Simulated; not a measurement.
**CoIr under changes of volume**

One of the cells (12.649 Å³/atom); the others are scaled copies at fixed shape and fractional positions:

```xyz
2
Lattice="1.3242 0.7645 4.1648 -1.3242 0.7645 4.1648 0.0000 -1.5291 4.1648" Properties=species:S:1:pos:R:3 pbc="T T T"
Ir    0.0000    0.0000    6.2472
Co    0.0000    0.0000    0.0000
```

The cell comes from a database or a generator and needn't be the stable form of this composition.

```yaml
Program: an electronic-structure code
Functional: LDA
Potentials_or_basis: built-in PAW
Cutoff: "420 eV (not typed: the program's choice for these potentials)"
k_mesh: 12 × 12 × 12
Occupations: fermi-dirac, width 0.05 eV
Spin: collinear spin, ferromagnetic start
Starting_moments: "[0.6, 2.0] μB"
```

```tsv
volume (Å³/atom)	energy over the lowest point (meV/atom)	pressure (GPa)	moment (μB per cell)
11.890	4.02	6.0	1.11
12.143	0.00	-0.9	1.22
12.396	6.38	-7.1	1.32
12.649	22.03	-12.5	1.41
12.902	?	?	?
13.155	76.66	-21.4	1.58
13.408	113.67	-25.1	1.67
```

Q: What does the run at 12.902 Å³/atom give?

A: Energy over the lowest point 45.81 meV/atom; pressure -17.3 GPa; moment 1.49 μB per cell.

Worked out: A Birch-Murnaghan fit of order 3 (a polynomial in V^(-2/3)) to the other rows has its minimum at 12.11 Å³/atom with B0 = V·E''(V) = 323 GPa and B' = 5.2 at fixed shape and positions, which overstates the stiffness. It gives 45.79 meV/atom at 12.902 Å³/atom, against the run's 45.81, and -dE/dV = -17.4 GPa, against -17.3. A parabola through the other rows of the moment, of slope 0.345 μB per Å³/atom there, gives 1.50 μB, against the run's 1.49.

Energies are extrapolated to zero smearing.

Caveats: the PAW data sets come from PBE, with cores solved anew for the run's functional, which leaves a small shift of forces and pressure.

Time and hardware: 7 timed runs behind this (LDA single point; inputs of 2 atoms) needed 15 to 22 s of wall time each (median 18 s), on one thread of Intel Xeon at 2.3 GHz. Launch command: `dft run input.yaml --threads 1 --pin off --max-ram 3584MiB --backend cpu --events-out ev --progress --plain --runs-dir out`. The hosts were shared with other jobs. The program was a development build.
